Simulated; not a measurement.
**GeO (singlet): PBE, BLYP, r2SCAN, B97M-V, PBE0, B3LYP, wB97M-V, B2PLYP over vertical spin and charge gaps, def2-QZVPP**

How well do these functionals follow the top wave-function level for GeO (singlet) over vertical spin and charge gaps?

The runs use an electronic-structure code, Gaussian basis; def2-QZVPP, all electrons in the functionals, frozen cores in the correlation of double hybrids and RPA.

To be run: PBE, BLYP, r2SCAN, B97M-V, PBE0, B3LYP, wB97M-V, B2PLYP, at charge 0, singlet; charge 0, triplet; charge 1, doublet.

6 further runs of the same task are left out: 6 set aside as unsound or not needed.

### 1 The geometry

The geometry is a PBE0/def2-TZVP stationary point (not a proven minimum). No spin-orbit coupling is included. The filled d shell of Ge may be among the frozen orbitals whatever the setting's name suggests; the logs give the count.

2 atoms, charge 0, spin multiplicity 1.

Atoms are counted from 1 here; the program's logs count them from 0.

Bond lengths: Ge1–O2 1.623 Å.

No dispersion term is added; B97M-V, wB97M-V hold VV10 nonlocal correlation. B3LYP takes the VWN-RPA correlation.

The geometry shown and the zero of energy belong to the point charge 0, singlet. The yardstick, RCCSD(T), and other wave-function levels (R restricted, U unrestricted, valence and pair active spaces) come from earlier runs.

### 2 PBE, charge 0, singlet

The input, in.yaml:

```yaml
crystal:
  periodic: [false, false, false]
  atoms:
    - {symbol: Ge, position_ang: [0.000000, 0.000000, 0.000000]}
    - {symbol: O, position_ang: [0.000000, 0.000000, 1.622593]}
basis:
  gaussian: {orbitals: "def2-QZVPP.json"}
hamiltonian: {xc: {name: PBE}}
output: {orbitals: {seedname: orbitals}}
```

Run with:

```console
$ dft run in.yaml --threads 1 --pin off --events-out ev --progress --plain --max-ram 2393MiB
```

Log:

```text
Functional definition: PBE
  name "PBE"
  cite "Perdew, Burke & Ernzerhof, Phys. Rev. Lett. 77, 3865 (1996) doi:10.1103/PhysRevLett.77.3865"
  parent pbe
  parameter kappa = 0.804
  parameter beta = 0.06672455060314922
  exchange = pbe_x(kappa = kappa, mu = beta*pi^2/3)
  correlation = pbe_c(beta = beta)
679 factors; their error is unknown
mean field evaluation 1: about -58544.3771 eV, gradient 8.4e1 eV
mean field evaluation 2: about -58355.3830 eV, gradient 2.2e2 eV
mean field evaluation 4: about -58556.8668 eV, gradient 1.4e1 eV
mean field evaluation 8: about -58557.1168 eV, gradient 6.0e-1 eV
mean field evaluation 16: about -58557.1052 eV, gradient 8.5e-5 eV
mean field -58557.10517023 eV, -2151.9339235747 hartree, gradient 8.5e-5 eV, S^2 0.000000; 0 other end points of the search recorded, 0 dependent functions left out
reference -58557.10519899 eV, -2151.9339246313 hartree; 20, 20 occupied and 126, 126 virtual orbitals, 679 factors
Total energy: -58557.10519899 eV, -2151.9339246313 hartree
```

It took 1.6 s on 1 thread of Arm Neoverse V2, shared host.

### 3 PBE, charge 0, triplet

Edit in.yaml of step 2 so:

```diff
@@ -7,2 +7,3 @@
   gaussian: {orbitals: "def2-QZVPP.json"}
+magnetization: {spin_polarized: true, initial_magnetization: 2}
 hamiltonian: {xc: {name: PBE}}
```

Same command.

Log:

```text
Functional definition: PBE
  name "PBE"
  cite "Perdew, Burke & Ernzerhof, Phys. Rev. Lett. 77, 3865 (1996) doi:10.1103/PhysRevLett.77.3865"
  parent pbe
  parameter kappa = 0.804
  parameter beta = 0.06672455060314922
  exchange = pbe_x(kappa = kappa, mu = beta*pi^2/3)
  correlation = pbe_c(beta = beta)
679 factors; their error is unknown
mean field evaluation 1: about -58541.9421 eV, gradient 5.6e1 eV
mean field evaluation 2: about -58343.1220 eV, gradient 1.6e2 eV
mean field evaluation 4: about -58551.7470 eV, gradient 2.0e1 eV
mean field evaluation 8: about -58553.2426 eV, gradient 1.2e-1 eV
mean field evaluation 16: about -58553.2300 eV, gradient 1.8e-4 eV
mean field evaluation 32: about -58552.7237 eV, gradient 5.4e-2 eV
mean field evaluation 64: about -58552.4527 eV, gradient 1.6e0 eV
mean field -58553.23000790 eV, -2151.7915139854 hartree, gradient 6.1e-6 eV, S^2 2.004490; 11 other end points of the search recorded, 0 dependent functions left out
reference -58553.23004003 eV, -2151.7915151664 hartree; 21, 19 occupied and 125, 127 virtual orbitals, 679 factors
Total energy: -58553.23004003 eV, -2151.7915151664 hartree
```

Run time: 16 s. Hardware: 1 thread of Arm Neoverse V2, shared host; peak memory 0.25 GiB.

From the report: ⟨S²⟩ of the determinant 2.004 (pure triplet: 2.00).

From charge 0, singlet: +3.875 eV.

### 4 PBE, charge 1, doublet

Edit in.yaml of step 3 so:

```diff
@@ -7,3 +7,4 @@
   gaussian: {orbitals: "def2-QZVPP.json"}
-magnetization: {spin_polarized: true, initial_magnetization: 2}
+total_charge: 1
+magnetization: {spin_polarized: true, initial_magnetization: 1}
 hamiltonian: {xc: {name: PBE}}
```

Same command.

Log:

```text
Functional definition: PBE
  name "PBE"
  cite "Perdew, Burke & Ernzerhof, Phys. Rev. Lett. 77, 3865 (1996) doi:10.1103/PhysRevLett.77.3865"
  parent pbe
  parameter kappa = 0.804
  parameter beta = 0.06672455060314922
  exchange = pbe_x(kappa = kappa, mu = beta*pi^2/3)
  correlation = pbe_c(beta = beta)
679 factors; their error is unknown
mean field evaluation 1: about -58506.6401 eV, gradient 1.0e2 eV
mean field evaluation 2: about -58221.8415 eV, gradient 1.9e2 eV
mean field evaluation 4: about -58544.9945 eV, gradient 2.2e1 eV
mean field evaluation 8: about -58546.1060 eV, gradient 4.8e-1 eV
mean field evaluation 16: about -58546.0943 eV, gradient 1.2e-4 eV
mean field evaluation 32: about -58545.8533 eV, gradient 2.5e0 eV
mean field -58546.09427294 eV, -2151.5292805626 hartree, gradient 1.6e-5 eV, S^2 0.754803; 4 other end points of the search recorded, 0 dependent functions left out
reference -58546.09430506 eV, -2151.5292817429 hartree; 20, 19 occupied and 126, 127 virtual orbitals, 679 factors
Total energy: -58546.09430506 eV, -2151.5292817429 hartree
```

Wall time 7.5 s (1 thread of Arm Neoverse V2, shared host).

From the report: ⟨S²⟩ of the determinant 0.755 (pure doublet: 0.75).

From charge 0, singlet: +11.011 eV.

### 5 BLYP, charge 0, singlet

The input, in.yaml:

```yaml
crystal:
  periodic: [false, false, false]
  atoms:
    - {symbol: Ge, position_ang: [0.000000, 0.000000, 0.000000]}
    - {symbol: O, position_ang: [0.000000, 0.000000, 1.622593]}
basis:
  gaussian: {orbitals: "def2-QZVPP.json"}
hamiltonian: {xc: {name: BLYP}}
```

Same command.

Log:

```text
Functional definition: BLYP
  name "BLYP"
  cite "Becke, Phys. Rev. A 38, 3098 (1988) doi:10.1103/PhysRevA.38.3098"
  cite "Lee, Yang & Parr, Phys. Rev. B 37, 785 (1988) doi:10.1103/PhysRevB.37.785"
  parameter beta = 0.0042
  parameter a = 0.04918
  parameter b = 0.132
  parameter c = 0.2533
  parameter d = 0.349
  exchange = b88_x(beta = beta)
  correlation = lyp_c(a = a, b = b, c = c, d = d)
679 factors; their error is unknown
mean field evaluation 1: about -58555.7917 eV, gradient 8.8e1 eV
mean field evaluation 2: about -58358.0609 eV, gradient 2.2e2 eV
mean field evaluation 4: about -58569.0895 eV, gradient 1.7e1 eV
mean field evaluation 8: about -58569.4687 eV, gradient 7.0e-1 eV
mean field evaluation 16: about -58569.4574 eV, gradient 8.2e-5 eV
mean field -58569.45742265 eV, -2152.3878604784 hartree, gradient 8.2e-5 eV, S^2 0.000000; 0 other end points of the search recorded, 0 dependent functions left out
reference -58569.45765155 eV, -2152.3878688902 hartree; 20, 20 occupied and 126, 126 virtual orbitals, 679 factors
Total energy: -58569.45765155 eV, -2152.3878688902 hartree
```

It took 1.6 s on 1 thread of Arm Neoverse V2, shared host.

### 6 BLYP, charge 0, triplet

Edit in.yaml of step 5 so:

```diff
@@ -7,2 +7,3 @@
   gaussian: {orbitals: "def2-QZVPP.json"}
+magnetization: {spin_polarized: true, initial_magnetization: 2}
 hamiltonian: {xc: {name: BLYP}}
```

The command is unchanged.

Log, cut to the lines that bear on the results:

```text
Functional definition: BLYP
  name "BLYP"
  cite "Becke, Phys. Rev. A 38, 3098 (1988) doi:10.1103/PhysRevA.38.3098"
  cite "Lee, Yang & Parr, Phys. Rev. B 37, 785 (1988) doi:10.1103/PhysRevB.37.785"
[...]
679 factors; their error is unknown
[...]
mean field -58565.48201370 eV, -2152.2417668939 hartree, gradient 2.4e-6 eV, S^2 2.004018; 11 other end points of the search recorded, 0 dependent functions left out
reference -58565.48225043 eV, -2152.2417755935 hartree; 21, 19 occupied and 125, 127 virtual orbitals, 679 factors
Total energy: -58565.48225043 eV, -2152.2417755935 hartree
```

Wall time 16 s (1 thread of Arm Neoverse V2, shared host); peak memory 0.25 GiB.

From the report: ⟨S²⟩ of the determinant 2.004 (pure triplet: 2.00).

From charge 0, singlet: +3.975 eV.

### 7 BLYP, charge 1, doublet

Edit in.yaml of step 6 so:

```diff
@@ -7,3 +7,4 @@
   gaussian: {orbitals: "def2-QZVPP.json"}
-magnetization: {spin_polarized: true, initial_magnetization: 2}
+total_charge: 1
+magnetization: {spin_polarized: true, initial_magnetization: 1}
 hamiltonian: {xc: {name: BLYP}}
```

The command is unchanged.

Log:

```text
Functional definition: BLYP
  name "BLYP"
  cite "Becke, Phys. Rev. A 38, 3098 (1988) doi:10.1103/PhysRevA.38.3098"
  cite "Lee, Yang & Parr, Phys. Rev. B 37, 785 (1988) doi:10.1103/PhysRevB.37.785"
  parameter beta = 0.0042
  parameter a = 0.04918
  parameter b = 0.132
  parameter c = 0.2533
  parameter d = 0.349
  exchange = b88_x(beta = beta)
  correlation = lyp_c(a = a, b = b, c = c, d = d)
679 factors; their error is unknown
mean field evaluation 1: about -58517.4392 eV, gradient 1.1e2 eV
mean field evaluation 2: about -58225.0945 eV, gradient 1.9e2 eV
mean field evaluation 4: about -58557.0500 eV, gradient 2.4e1 eV
mean field evaluation 8: about -58558.5302 eV, gradient 4.5e-1 eV
mean field evaluation 16: about -58558.5185 eV, gradient 2.0e-4 eV
mean field evaluation 32: about -58558.3046 eV, gradient 2.4e0 eV
mean field -58558.51848622 eV, -2151.9858619791 hartree, gradient 1.1e-5 eV, S^2 0.754537; 4 other end points of the search recorded, 0 dependent functions left out
reference -58558.51872397 eV, -2151.9858707161 hartree; 20, 19 occupied and 126, 127 virtual orbitals, 679 factors
Total energy: -58558.51872397 eV, -2151.9858707161 hartree
```

Wall time 7.5 s (1 thread of Arm Neoverse V2, shared host).

From the report: ⟨S²⟩ of the determinant 0.755 (pure doublet: 0.75).

From charge 0, singlet: +10.939 eV.

### 8 r2SCAN, charge 0, singlet

Edit in.yaml of step 7 so:

```diff
@@ -7,4 +7,2 @@
   gaussian: {orbitals: "def2-QZVPP.json"}
-total_charge: 1
-magnetization: {spin_polarized: true, initial_magnetization: 1}
-hamiltonian: {xc: {name: BLYP}}
+hamiltonian: {xc: {name: r2SCAN}}
```

Launched as before.

Log:

```text
Functional definition: r2SCAN
  name "r2SCAN"
  cite "Furness, Kaplan, Ning, Perdew & Sun, J. Phys. Chem. Lett. 11, 8208 (2020) doi:10.1021/acs.jpclett.0c02405"
  cite "Furness, Kaplan, Ning, Perdew & Sun, J. Phys. Chem. Lett. 11, 9248 (2020) doi:10.1021/acs.jpclett.0c03077"
  parent r2scan
  parameter k0 = 0.174
  parameter k1 = 0.065
  parameter a1 = 4.9479
  exchange = r2scan_x(k0 = k0, k1 = k1, a1 = a1)
  correlation = r2scan_c
679 factors; their error is unknown
mean field evaluation 1: about -58554.9106 eV, gradient 7.8e1 eV
mean field evaluation 2: about -58393.4404 eV, gradient 2.1e2 eV
mean field evaluation 4: about -58566.0909 eV, gradient 7.1e0 eV
mean field evaluation 8: about -58566.1420 eV, gradient 2.1e-1 eV
mean field evaluation 16: about -58566.1332 eV, gradient 4.6e-5 eV
mean field -58566.13321273 eV, -2152.2656980170 hartree, gradient 4.6e-5 eV, S^2 0.000000; 0 other end points of the search recorded, 0 dependent functions left out
reference -58566.13322154 eV, -2152.2656983408 hartree; 20, 20 occupied and 126, 126 virtual orbitals, 679 factors
Total energy: -58566.13322154 eV, -2152.2656983408 hartree
```

Wall time 3.3 s (1 thread of Arm Neoverse V2, shared host).

### 9 r2SCAN, charge 0, triplet

Edit in.yaml of step 8 so:

```diff
@@ -7,2 +7,3 @@
   gaussian: {orbitals: "def2-QZVPP.json"}
+magnetization: {spin_polarized: true, initial_magnetization: 2}
 hamiltonian: {xc: {name: r2SCAN}}
```

Same command.

Log, cut to the lines that bear on the results:

```text
Functional definition: r2SCAN
  name "r2SCAN"
  cite "Furness, Kaplan, Ning, Perdew & Sun, J. Phys. Chem. Lett. 11, 8208 (2020) doi:10.1021/acs.jpclett.0c02405"
  cite "Furness, Kaplan, Ning, Perdew & Sun, J. Phys. Chem. Lett. 11, 9248 (2020) doi:10.1021/acs.jpclett.0c03077"
  parent r2scan
[...]
679 factors; their error is unknown
[...]
mean field -58562.37390293 eV, -2152.1275459300 hartree, gradient 4.9e-6 eV, S^2 2.010988; 11 other end points of the search recorded, 0 dependent functions left out
reference -58562.37391644 eV, -2152.1275464263 hartree; 21, 19 occupied and 125, 127 virtual orbitals, 679 factors
Total energy: -58562.37391644 eV, -2152.1275464263 hartree
```

Run time: 47 s. Hardware: 1 thread of Arm Neoverse V2, shared host; peak memory 0.31 GiB.

From the report: ⟨S²⟩ of the determinant 2.011 (pure triplet: 2.00).

From charge 0, singlet: +3.759 eV.

### 10 r2SCAN, charge 1, doublet

Edit in.yaml of step 9 so:

```diff
@@ -7,3 +7,4 @@
   gaussian: {orbitals: "def2-QZVPP.json"}
-magnetization: {spin_polarized: true, initial_magnetization: 2}
+total_charge: 1
+magnetization: {spin_polarized: true, initial_magnetization: 1}
 hamiltonian: {xc: {name: r2SCAN}}
```

Same command.

Log, cut to the lines that bear on the results:

```text
Functional definition: r2SCAN
  name "r2SCAN"
  cite "Furness, Kaplan, Ning, Perdew & Sun, J. Phys. Chem. Lett. 11, 8208 (2020) doi:10.1021/acs.jpclett.0c02405"
  cite "Furness, Kaplan, Ning, Perdew & Sun, J. Phys. Chem. Lett. 11, 9248 (2020) doi:10.1021/acs.jpclett.0c03077"
  parent r2scan
[...]
679 factors; their error is unknown
[...]
mean field -58555.08538796 eV, -2151.8596979452 hartree, gradient 1.3e-5 eV, S^2 0.763439; 4 other end points of the search recorded, 0 dependent functions left out
reference -58555.08539922 eV, -2151.8596983589 hartree; 20, 19 occupied and 126, 127 virtual orbitals, 679 factors
Total energy: -58555.08539922 eV, -2151.8596983589 hartree
```

It took 27 s on 1 thread of Arm Neoverse V2, shared host; peak memory 0.29 GiB.

From the report: ⟨S²⟩ of the determinant 0.763 (pure doublet: 0.75).

From charge 0, singlet: +11.048 eV.

### 11 B97M-V, charge 0, singlet

Edit in.yaml of step 10 so:

```diff
@@ -7,4 +7,2 @@
   gaussian: {orbitals: "def2-QZVPP.json"}
-total_charge: 1
-magnetization: {spin_polarized: true, initial_magnetization: 1}
-hamiltonian: {xc: {name: r2SCAN}}
+hamiltonian: {xc: {name: B97M-V}}
```

Launched as before.

Log, cut to the lines that bear on the results:

```text
Functional definition: B97M-V
  name "B97M-V"
  cite "Mardirossian & Head-Gordon, J. Chem. Phys. 142, 074111 (2015) doi:10.1063/1.4907719"
  cite "Becke, J. Chem. Phys. 107, 8554 (1997) doi:10.1063/1.475007"
  cite "Vydrov & Van Voorhis, J. Chem. Phys. 133, 244103 (2010) doi:10.1063/1.3521275"
  # Of w^i u^j: cxij and so on, Table III.
[...]
  gx(w, u) = cx00 + cx01*u + cx02*u^2 + (cx10 + cx11*u)*w
  gss(w, u) = css00 + css02*u^2 + css10*w + (css32*w^3 + css42*w^4)*u^2
  gos(w, u) = cos00 + cos01*u + cos03*u^3 + cos10*w + cos32*w^3*u^2
[...]
      + integral(e_c_pw_mod_opposite_spin*gos(b97_w_opposite, b97_u_opposite)) + vv10(b, c)
679 factors; their error is unknown
[...]
mean field -58556.02150948 eV, -2151.8940997765 hartree, gradient 2.6e-5 eV, S^2 0.000000; 0 other end points of the search recorded, 0 dependent functions left out
reference -58556.02155133 eV, -2151.8941013146 hartree; 20, 20 occupied and 126, 126 virtual orbitals, 679 factors
Total energy: -58556.02155133 eV, -2151.8941013146 hartree
```

Run time: 6 s. Hardware: 1 thread of Arm Neoverse V2, shared host.

### 12 B97M-V, charge 0, triplet

Edit in.yaml of step 11 so:

```diff
@@ -7,2 +7,3 @@
   gaussian: {orbitals: "def2-QZVPP.json"}
+magnetization: {spin_polarized: true, initial_magnetization: 2}
 hamiltonian: {xc: {name: B97M-V}}
```

The command is unchanged.

Log, cut to the lines that bear on the results:

```text
Functional definition: B97M-V
  name "B97M-V"
  cite "Mardirossian & Head-Gordon, J. Chem. Phys. 142, 074111 (2015) doi:10.1063/1.4907719"
  cite "Becke, J. Chem. Phys. 107, 8554 (1997) doi:10.1063/1.475007"
  cite "Vydrov & Van Voorhis, J. Chem. Phys. 133, 244103 (2010) doi:10.1063/1.3521275"
  # Of w^i u^j: cxij and so on, Table III.
[...]
  gx(w, u) = cx00 + cx01*u + cx02*u^2 + (cx10 + cx11*u)*w
  gss(w, u) = css00 + css02*u^2 + css10*w + (css32*w^3 + css42*w^4)*u^2
  gos(w, u) = cos00 + cos01*u + cos03*u^3 + cos10*w + cos32*w^3*u^2
[...]
      + integral(e_c_pw_mod_opposite_spin*gos(b97_w_opposite, b97_u_opposite)) + vv10(b, c)
679 factors; their error is unknown
[...]
mean field -58552.20479258 eV, -2151.7538380176 hartree, gradient 7.6e-6 eV, S^2 2.007144; 11 other end points of the search recorded, 0 dependent functions left out
reference -58552.20483833 eV, -2151.7538396986 hartree; 21, 19 occupied and 125, 127 virtual orbitals, 679 factors
Total energy: -58552.20483833 eV, -2151.7538396986 hartree
```

Wall time 69 s (1 thread of Arm Neoverse V2, shared host); peak memory 0.37 GiB.

From the report: ⟨S²⟩ of the determinant 2.007 (pure triplet: 2.00).

From charge 0, singlet: +3.817 eV.

### 13 B97M-V, charge 1, doublet

Edit in.yaml of step 12 so:

```diff
@@ -7,3 +7,4 @@
   gaussian: {orbitals: "def2-QZVPP.json"}
-magnetization: {spin_polarized: true, initial_magnetization: 2}
+total_charge: 1
+magnetization: {spin_polarized: true, initial_magnetization: 1}
 hamiltonian: {xc: {name: B97M-V}}
```

Launched as before.

Log, cut to the lines that bear on the results:

```text
Functional definition: B97M-V
  name "B97M-V"
  cite "Mardirossian & Head-Gordon, J. Chem. Phys. 142, 074111 (2015) doi:10.1063/1.4907719"
  cite "Becke, J. Chem. Phys. 107, 8554 (1997) doi:10.1063/1.475007"
  cite "Vydrov & Van Voorhis, J. Chem. Phys. 133, 244103 (2010) doi:10.1063/1.3521275"
  # Of w^i u^j: cxij and so on, Table III.
[...]
  gx(w, u) = cx00 + cx01*u + cx02*u^2 + (cx10 + cx11*u)*w
  gss(w, u) = css00 + css02*u^2 + css10*w + (css32*w^3 + css42*w^4)*u^2
  gos(w, u) = cos00 + cos01*u + cos03*u^3 + cos10*w + cos32*w^3*u^2
[...]
      + integral(e_c_pw_mod_opposite_spin*gos(b97_w_opposite, b97_u_opposite)) + vv10(b, c)
679 factors; their error is unknown
[...]
mean field -58545.08902574 eV, -2151.4923384094 hartree, gradient 1.6e-6 eV, S^2 0.759180; 4 other end points of the search recorded, 0 dependent functions left out
reference -58545.08907174 eV, -2151.4923400999 hartree; 20, 19 occupied and 126, 127 virtual orbitals, 679 factors
Total energy: -58545.08907174 eV, -2151.4923400999 hartree
```

Run time: 44 s. Hardware: 1 thread of Arm Neoverse V2, shared host; peak memory 0.34 GiB.

From the report: ⟨S²⟩ of the determinant 0.759 (pure doublet: 0.75).

From charge 0, singlet: +10.932 eV.

### 14 PBE0, charge 0, singlet

The input, in.yaml:

```yaml
crystal:
  periodic: [false, false, false]
  atoms:
    - {symbol: Ge, position_ang: [0.000000, 0.000000, 0.000000]}
    - {symbol: O, position_ang: [0.000000, 0.000000, 1.622593]}
basis:
  gaussian: {orbitals: "def2-QZVPP.json"}
hamiltonian: {xc: {name: PBE0}}
output: {orbitals: {seedname: orbitals}}
```

The command is unchanged.

Log:

```text
Functional definition: PBE0
  name "PBE0"
  cite "Adamo & Barone, J. Chem. Phys. 110, 6158 (1999) doi:10.1063/1.478522"
  cite "Perdew, Burke & Ernzerhof, Phys. Rev. Lett. 77, 3865 (1996) doi:10.1103/PhysRevLett.77.3865"
  parent pbe
  parameter a = 0.25
  parameter kappa = 0.804
  parameter beta = 0.06672455060314922
  exchange = (1 - a)*pbe_x(kappa = kappa, mu = beta*pi^2/3) + a*exact_x
  correlation = pbe_c(beta = beta)
726 factors; their error is unknown
mean field evaluation 1: about -58547.7979 eV, gradient 7.3e1 eV
mean field evaluation 2: about -58416.5719 eV, gradient 2.0e2 eV
mean field evaluation 4: about -58557.8235 eV, gradient 5.6e0 eV
mean field evaluation 8: about -58557.8502 eV, gradient 1.5e-1 eV
mean field evaluation 16: about -58557.9923 eV, gradient 7.3e-6 eV
mean field -58557.99233698 eV, -2151.9665263513 hartree, gradient 7.3e-6 eV, S^2 0.000000; 0 other end points of the search recorded, 0 dependent functions left out
reference -58557.99235907 eV, -2151.9665271629 hartree; 20, 20 occupied and 126, 126 virtual orbitals, 726 factors
Total energy: -58557.99235907 eV, -2151.9665271629 hartree
```

Run time: 2.3 s. Hardware: 1 thread of Arm Neoverse V2, shared host.

### 15 PBE0, charge 0, triplet

Edit in.yaml of step 14 so:

```diff
@@ -7,2 +7,3 @@
   gaussian: {orbitals: "def2-QZVPP.json"}
+magnetization: {spin_polarized: true, initial_magnetization: 2}
 hamiltonian: {xc: {name: PBE0}}
```

Same command.

Log:

```text
Functional definition: PBE0
  name "PBE0"
  cite "Adamo & Barone, J. Chem. Phys. 110, 6158 (1999) doi:10.1063/1.478522"
  cite "Perdew, Burke & Ernzerhof, Phys. Rev. Lett. 77, 3865 (1996) doi:10.1103/PhysRevLett.77.3865"
  parent pbe
  parameter a = 0.25
  parameter kappa = 0.804
  parameter beta = 0.06672455060314922
  exchange = (1 - a)*pbe_x(kappa = kappa, mu = beta*pi^2/3) + a*exact_x
  correlation = pbe_c(beta = beta)
726 factors; their error is unknown
mean field evaluation 1: about -58545.9894 eV, gradient 4.7e1 eV
mean field evaluation 2: about -58445.5356 eV, gradient 1.4e2 eV
mean field evaluation 4: about -58553.9966 eV, gradient 5.6e0 eV
mean field evaluation 8: about -58554.1052 eV, gradient 4.5e-2 eV
mean field evaluation 16: about -58554.2473 eV, gradient 6.9e-5 eV
mean field evaluation 32: about -58553.7591 eV, gradient 7.1e0 eV
mean field -58554.24725165 eV, -2151.8288970037 hartree, gradient 6.7e-6 eV, S^2 2.010353; 2 other end points of the search recorded, 0 dependent functions left out
reference -58554.24727586 eV, -2151.8288978937 hartree; 21, 19 occupied and 125, 127 virtual orbitals, 726 factors
Total energy: -58554.24727586 eV, -2151.8288978937 hartree
```

It took 13 s on 1 thread of Arm Neoverse V2, shared host; peak memory 0.4 GiB.

From the report: ⟨S²⟩ of the determinant 2.010 (pure triplet: 2.00).

From charge 0, singlet: +3.745 eV.

(Continued in part 2 of 2.)
